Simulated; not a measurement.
# ThP: response to a displaced atom

Aim: deform ThP (atom 1 (Th) moved by (0.000, 0.000, 0.050) Å) and compute stress, forces and field gradients with LAPW, PAW and all-electron datasets made for the crystal.

Computed with an electronic-structure code (DFT PBE, scalar-relativistic, unless a step's input says otherwise).

### 1 The starting structure

Symmetry: Fm-3m, No. 225, cubic system. Conventional cell: a = 5.827 Å, b = 5.827 Å, c = 5.827 Å, α = 90.00°, β = 90.00°, γ = 90.00°. Th (site symmetry m-3m) has 6 P at 2.91 Å as nearest neighbours. Around P (site symmetry m-3m) lie 6 Th at 2.91 Å.

Structure file:

```cif
data_structure
_symmetry_space_group_name_H-M 'Fm-3m'
_symmetry_Int_Tables_number 225
_cell_length_a 5.8270
_cell_length_b 5.8270
_cell_length_c 5.8270
_cell_angle_alpha 90.000
_cell_angle_beta 90.000
_cell_angle_gamma 90.000
_cell_volume 197.85
loop_
_atom_site_label
_atom_site_type_symbol
_atom_site_symmetry_multiplicity
_atom_site_Wyckoff_symbol
_atom_site_fract_x
_atom_site_fract_y
_atom_site_fract_z
_atom_site_occupancy
Th1 Th 4 a 0.00000 0.00000 0.00000 1
P1 P 4 b 0.50000 0.00000 0.00000 1
```

The file gives the conventional cell by its symmetry; the runs use the cell typed in the input.

Atoms are numbered in the order of the input: Th1, P2.

### 2 The deformed structure

Space group Fm-3m before, I4mm after.

### 3 All-electron LAPW

The input, input.yaml:

```yaml
crystal:
  lattice:
    - [0.0, 2.9135, 2.9135]
    - [2.9135, 0.0, 2.9135]
    - [2.9135, 2.9135, 0.0]
  atoms:
    - { symbol: Th, position: [0.0085807448, 0.0085807448, -0.0085807448] }
    - { symbol: P, position: [0.5, 0.5, 0.5] }
kpoints:
  mp_grid: { grid: [11, 11, 11] }
scf:
  occupations: { method: fermi_dirac, width: 0.03 }
hamiltonian:
  xc: pbe
  pseudopotentials: { kind: all_electron, lapw: { basis_error: 0.0005 } }
output:
  forces: true
  stress: true
  eigenvalues: true
```

The program printed:

```text
LAPW: plane waves up to 6.963 Å⁻¹, error target 5.0e-4 eV per atom; small_component_spin mean_spin; P in spheres of 1.276 Å, 13 of its electrons in bands, Dirac shells []; Th in spheres of 1.587 Å, 30 of its electrons in bands, Dirac shells []
Engine: dft
Pseudopotentials: kind: all_electron
Pseudopotential: Th, LAPW, valence charge 30, Koelling and Harmon's equation, gaussian nucleus
Pseudopotential: P, LAPW, valence charge 13, Koelling and Harmon's equation, gaussian nucleus
Functional definition: PBE
  parameter kappa = 0.804
  parameter beta = 0.06672455060314922
  exchange = pbe_x(kappa = kappa, mu = beta*pi^2/3)
  correlation = pbe_c(beta = beta)
Crystal: 2 atoms, lattice volume = 49.462 Å³
Basis set: ecut = 184.7169284817983 eV, 283 PW (Γ), exchange–correlation at level 2
Bands: 26, of which v1, the nominal top of the filled ones, is band 22 counted from 1 (21 counted from 0)
Symmetry: 8 space group operations
Space group: I4mm (ITA 107), of the structure as read, at distance tolerance 3.7e-5 Å
k-points: 126 of 1331 (time reversal used)
Non-local potential: Th, projectors of the file, none
Non-local potential: P, projectors of the file, none
Initial density: superposition of atomic densities (chi_scale 0.1, normalization cell, long waves kept (reshape's long-wave potential 0.00 eV rms))
Initial wavefunctions: plane waves of lowest kinetic energy (no species holds an atomic orbital)
Functional: x = pbe(κ = 0.804, μ = 0.2195149727645171), c = pbe(β = 0.06672455060314922)
iter 1 solved again at ethr=2.20e-3 eV; its pass at ethr=1.00e-1 eV (dr2=9.45e-1 eV) is discarded
SCF iter   1: F=—  HF=-728615.145578 eV  |F-HF|=—  |Δ(HF+E_count)|=         —  Δρ=2.99e-2  dr2=9.45e-1  ethr=2.20e-3  ⟨swp⟩=2.0  Hψ=21448  notcnv=0
preconditioner: auto → Kerker (q_TF=auto, 2.665 Å⁻¹)  [metal: Δε(μ)=0.055 eV  Ē_g=11.411 eV  σ=0.030 eV  W_gap=0.42  n_scr=14 (ndim 8)  ℏωp=20.4 eV  f_vac=0.000  D(μ)=1.14/eV (n_scr^D=8)]
SCF iter   2: F=—  HF=-728614.976241 eV  |F-HF|=—  |Δ(HF+E_count)|=   1.69e-1  Δρ=1.94e-2  dr2=4.10e-1  ethr=2.20e-3  ⟨swp⟩=2.0  Hψ=10458  notcnv=0
SCF iter   3: F=—  HF=-728614.906545 eV  |F-HF|=—  |Δ(HF+E_count)|=   6.97e-2  Δρ=7.10e-3  dr2=5.61e-2  ethr=9.54e-4  ⟨swp⟩=2.0  Hψ=9811  notcnv=0
iter 4 solved again at ethr=2.91e-6 eV; its pass at ethr=1.30e-4 eV (dr2=1.25e-3 eV) is discarded
SCF iter   4: F=—  HF=-728614.907391 eV  |F-HF|=—  |Δ(HF+E_count)|=         —  Δρ=1.17e-3  dr2=1.23e-3  ethr=2.91e-6  ⟨swp⟩=2.0  Hψ=17227  notcnv=0
the basis was enlarged: its passes take 112.4 KiB over the memory plan, 1 of 1 planned eigensolver slots
SCF iter   5: F=—  HF=-728614.904799 eV  |F-HF|=—  |Δ(HF+E_count)|=   2.59e-3  Δρ=6.99e-4  dr2=1.91e-4  ethr=2.85e-6  ⟨swp⟩=3.0  Hψ=10680  notcnv=0
SCF iter   6: F=—  HF=-728614.904767 eV  |F-HF|=—  |Δ(HF+E_count)|=   3.25e-5  Δρ=3.09e-4  dr2=6.94e-5  ethr=4.44e-7  ⟨swp⟩=3.0  Hψ=10390  notcnv=0
SCF iter   7: F=—  HF=-728614.904775 eV  |F-HF|=—  |Δ(HF+E_count)|=   7.87e-6  Δρ=1.05e-4  dr2=7.30e-6  ethr=1.61e-7  ⟨swp⟩=2.4  Hψ=9971  notcnv=0
SCF iter   8: F=—  HF=-728614.904774 eV  |F-HF|=—  |Δ(HF+E_count)|=   7.62e-7  Δρ=3.57e-5  dr2=1.09e-6  ethr=1.70e-8  ⟨swp⟩=2.5  Hψ=9985  notcnv=0
SCF iter   9: F=—  HF=-728614.904774 eV  |F-HF|=—  |Δ(HF+E_count)|=   9.66e-9  Δρ=1.58e-5  dr2=2.12e-7  ethr=2.54e-9  ⟨swp⟩=2.0  Hψ=9922  notcnv=0
SCF iter  10: F=-728614.904774 eV  HF=-728614.904774 eV  |F-HF|=2.83e-8  |Δ(HF+E_count)|=   2.10e-8  Δρ=5.10e-6  dr2=2.62e-8  ethr=4.94e-10  ⟨swp⟩=2.0  Hψ=9920  notcnv=0
SCF 1 converged in 10 iterations: F = -728614.904774 eV  dr2 = 2.62e-8
SCF converged after 10 iterations
Free energy (F): -728614.904774 eV
Harris-Foulkes:  -728614.904774 eV  (|F-HF|=2.83e-8)
Internal energy: -728614.900810 eV  (E = F + TS)
E sigma→0 (E₀):  -728614.902792 eV
Entropy (-TS):   -0.003964 eV (-1.982 meV/atom)
Fermi energy:    17.058291 eV
--- Per-component energies (eV) ---
  E_band       = -3024.537287
  E_kinetic    = 868232.655091
  E_xc         = -13071.458436
  E_electrostatic = -1583776.097465  (all electrons and nuclei)
  E_smearing   = -0.003964  (= −TS)
  E_closure    = 0.000000  (closes the sum)
  E_atoms      = -728599.206907  (free atoms, spherical and without spin; not in F)
  Σ components = -728614.904774   (vs F -728614.904774, Δ=0.00e0)
  Basis errors (estimates in eV, not in F): energy 2.8e-4 per atom: plane waves 2.6e-4 (1.5e-4 summed), levels above the bands 6.9e-23, relativity 2.8e-8, radial functions 2.1e-5, core shells 1.4e-7; eigenvalues (radial functions only) 8.0e-7; not estimated: angular momenta, meshes, grids; target (lapw.basis_error) 5.0e-4; muffin-tin radii P 1.276 Å, Th 1.587 Å
--- Forces (eV/Å), atoms counted from 1 ---
  atom   1  Th    -0.00000000     0.00000000    -0.40873443
  atom   2  P      0.00000000     0.00000000     0.40874864
  max |Σ_I F_I| component: 1.42e-5 eV/Å
--- Stress (GPa, compression-positive) ---
        1.853037       0.000000       0.000000
        0.000000       1.853037       0.000000
        0.000000       0.000000       2.121253
  P = ⅓ Tr σ = 1.9424 GPa (19.424 kbar)
--- Band table (eV; the first three rows and the last of 126) ---
  k-point 0: bands = ["-258.5219", "-166.3118", "-166.3118", "-166.3113", "-150.6584", "-101.1295", "-101.1295", "-101.1293", "-66.9127", "-66.9125", "-66.9125", "-66.9093", "-66.9088", "-22.4511", "-0.1524", "-0.1487", "-0.1487", "6.0037", "15.3940", "15.3940", "15.3967", "17.2512", "17.2594", "17.2594", "18.3307", "18.3753"]
  k-point 1: bands = ["-258.5219", "-166.3118", "-166.3118", "-166.3113", "-150.6584", "-101.1295", "-101.1295", "-101.1293", "-66.9127", "-66.9125", "-66.9125", "-66.9093", "-66.9088", "-22.4478", "-0.2518", "-0.1575", "-0.1553", "6.1788", "14.9788", "15.1596", "15.1757", "17.1650", "17.3705", "17.3742", "18.5879", "18.5894"]
  k-point 2: bands = ["-258.5219", "-166.3118", "-166.3118", "-166.3113", "-150.6584", "-101.1295", "-101.1295", "-101.1293", "-66.9127", "-66.9125", "-66.9125", "-66.9093", "-66.9088", "-22.4387", "-0.5042", "-0.1750", "-0.1728", "6.6411", "14.1248", "14.6735", "14.6831", "17.1170", "17.6762", "17.6778", "18.9686", "18.9705"]
  k-point 125: bands = ["-258.5219", "-166.3118", "-166.3118", "-166.3113", "-150.6584", "-101.1295", "-101.1295", "-101.1293", "-66.9127", "-66.9124", "-66.9124", "-66.9093", "-66.9088", "-22.3950", "-0.9184", "-0.5067", "-0.4501", "6.6532", "14.8249", "15.2140", "15.3540", "15.6632", "19.0237", "19.0747", "19.3301", "19.3443"]
```

It took 20 s on 1 thread, shared host.

In short: pressure 1.94 GPa; no gap; largest force 0.409 eV/Å.

### 4 Frozen-core PAW

Edit input.yaml of step 3 so:

```diff
@@ -14,3 +14,3 @@
   xc: pbe
-  pseudopotentials: { kind: all_electron, lapw: { basis_error: 0.0005 } }
+  pseudopotentials: { kind: paw }
 output:
@@ -19 +19,2 @@
   eigenvalues: true
+  efg: { contact_densities: true }
```

The program printed:

```text
Th: output.efg is read without spin–orbit coupling, which moves field gradients at and beside such atoms by some per cent and up to a factor of two; PAW files take it under magnetization.noncollinear and magnetization.spin_orbit
[... 1 set-up line as earlier in the session ...]
Pseudopotentials: kind: paw
Pseudopotential: Th, paw, valence charge 12, recommended cutoff 420 eV (normal)
Pseudopotential: P, paw, valence charge 5, recommended cutoff 420 eV (normal)
[... 5 set-up lines as earlier in the session ...]
Crystal: 2 atoms, lattice volume = 49.462 Å³
Basis set: ecut = 420 eV, 941 PW (Γ), exchange–correlation on 60×60×60 points (8 copies of the dense FFT grid, shifted against one another)
Bands: 13, of which v1, the nominal top of the filled ones, is band 9 counted from 1 (8 counted from 0)
[... 2 set-up lines as earlier in the session ...]
k-points: 126 of 1331 (time reversal used)
Non-local potential: Th, projectors of the file, l = 0: 3, l = 1: 2, l = 2: 2, l = 3: 3
Non-local potential: P, projectors of the file, l = 0: 2, l = 1: 2, l = 2: 2
PAW form: soft (Blöchl's): semilocal exchange-correlation on the pseudo side does not see the compensation charge
PAW one-centre angular grid: Th, 590 points (default); XC on 64 Gauss nodes
PAW one-centre angular grid: P, 110 points (default); XC on 64 Gauss nodes
Initial density: superposition of atomic densities (neutral atoms: chi_scale 0, normalization atom), corrected by the library's trained network
Initial wavefunctions: pseudopotential atomic-orbital guess
[... 1 set-up line as earlier in the session ...]
SCF iter   1: F=—  HF=-13992.481336 eV  |F-HF|=—  |Δ(HF+E_count)|=         —  Δρ=1.66e-3  dr2=6.46e-4  ethr=1.77e-3  ⟨swp⟩=5.9  Hψ=9159  notcnv=0
preconditioner: auto → Kerker (q_TF=auto, 2.283 Å⁻¹)  [metal: Δε(μ)=0.055 eV  Ē_g=11.255 eV  σ=0.030 eV  W_gap=0.38  n_scr=14 (ndim 8)  ℏωp=20.4 eV  f_vac=0.000  D(μ)=1.32/eV (n_scr^D=14)]
SCF iter   2: F=—  HF=-13992.480727 eV  |F-HF|=—  |Δ(HF+E_count)|=   6.10e-4  Δρ=8.58e-4  dr2=2.11e-4  ethr=3.80e-6  ⟨swp⟩=2.2  Hψ=4152  notcnv=0  defer=2
SCF iter   3: F=—  HF=-13992.480831 eV  |F-HF|=—  |Δ(HF+E_count)|=   1.04e-4  Δρ=2.01e-4  dr2=8.81e-6  ethr=1.24e-6  ⟨swp⟩=2.0  Hψ=2048  notcnv=0  defer=2
SCF iter   4: F=—  HF=-13992.480833 eV  |F-HF|=—  |Δ(HF+E_count)|=   1.91e-6  Δρ=7.21e-5  dr2=8.83e-7  ethr=5.18e-8  ⟨swp⟩=2.4  Hψ=2463  notcnv=0  defer=2
iter 5 did not close the SCF: its close was put off for the readings that it lacked (scf_convergence_deferred on its scf_iter line)
SCF iter   5: F=-13992.480834 eV  HF=-13992.480834 eV  |F-HF|=7.00e-9  |Δ(HF+E_count)|=   4.17e-7  Δρ=9.71e-6  dr2=2.82e-8  ethr=5.20e-9  ⟨swp⟩=2.0  Hψ=2214  notcnv=0  defer=2
SCF iter   6: F=-13992.480834 eV  HF=-13992.480834 eV  |F-HF|=1.56e-10  |Δ(HF+E_count)|=   8.72e-9  Δρ=1.79e-6  dr2=1.84e-9  ethr=1.66e-10  ⟨swp⟩=3.9  Hψ=8086  notcnv=0
SCF 1 converged in 6 iterations: F = -13992.480834 eV  dr2 = 1.84e-9
SCF converged after 6 iterations
Free energy (F): -13992.480834 eV
Harris-Foulkes:  -13992.480834 eV  (|F-HF|=1.56e-10)
Internal energy: -13992.476864 eV  (E = F + TS)
E sigma→0 (E₀):  -13992.478849 eV
Entropy (-TS):   -0.003969 eV (-1.985 meV/atom)
Fermi energy:    13.159199 eV
--- Per-component energies (eV) ---
  E_band       = 1.287081
  E_kinetic    = 297.183814
  E_local      = -393.118713  (includes V_loc(G=0)·N_el)
  E_nonlocal   = 192.738353
  E_hartree    = 99.181638
  E_xc         = -451.520776
  E_vxc        = -239.803349  (∫ρ·V_xc dr)
  E_paw        = -12618.064329  (= ΣΔE_a)
  E_vpaw       = -54.075791  (= ΣTr[D̂ρ^β])
  E_aug_tail   = 0.000003  (compensation charges beyond the density's cutoff)
  E_ewald      = -1118.876853
  E_smearing   = -0.003969  (= −TS)
  E_closure    = 0.000000  (closes the sum)
  Σ components = -13992.480834   (vs F -13992.480834, Δ=0.00e0)
--- Forces (eV/Å), atoms counted from 1 ---
  atom   1  Th     0.00000000     0.00000000    -0.40887012
  atom   2  P     -0.00000000     0.00000000     0.40887357
  max |Σ_I F_I| component: 3.44e-6 eV/Å
--- Stress (GPa, compression-positive) ---
        1.806376       0.000000       0.000000
        0.000000       1.806376       0.000000
        0.000000       0.000000       2.075014
  P = ⅓ Tr σ = 1.8959 GPa (18.959 kbar)
--- PAW observables at the nuclei: V_zz in 10²¹ V/m², potentials from the cell's mean, atoms counted from 1 ---
  atom   1  Th V_zz =    -0.069140   η = 0.0000   by run symmetry: allowed
            electrostatic potential = -20418.403151 V   contact ρ = 31074665.341621 e/Å³
  atom   2  P  V_zz =    -0.037910   η = 0.0000   by run symmetry: allowed
            electrostatic potential = -1503.243429 V   contact ρ = 16019.453369 e/Å³
--- Band table (eV; the first three rows and the last of 126) ---
  k-point 0: bands = ["-26.3558", "-4.0531", "-4.0495", "-4.0495", "2.1071", "11.4959", "11.4959", "11.4987", "13.3539", "13.3620", "13.3620", "14.4266", "14.4775"]
  k-point 1: bands = ["-26.3524", "-4.1524", "-4.0582", "-4.0560", "2.2821", "11.0811", "11.2618", "11.2778", "13.2666", "13.4729", "13.4765", "14.6876", "14.6902"]
  k-point 2: bands = ["-26.3434", "-4.4044", "-4.0757", "-4.0735", "2.7441", "10.2273", "10.7759", "10.7855", "13.2178", "13.7777", "13.7794", "15.0662", "15.0681"]
  k-point 125: bands = ["-26.2999", "-4.8187", "-4.4072", "-4.3507", "2.7554", "10.9266", "11.3142", "11.4556", "11.7649", "15.1172", "15.1686", "15.4230", "15.4372"]
```

Wall time 5.4 s (1 thread, shared host).

This run gives: pressure 1.90 GPa; no gap; largest force 0.409 eV/Å; Vzz Th1 -0.07 (η = 0.00), P2 -0.04 (η = 0.00) (10²¹ V/m²).

(Part 1 of 2 ends here.)
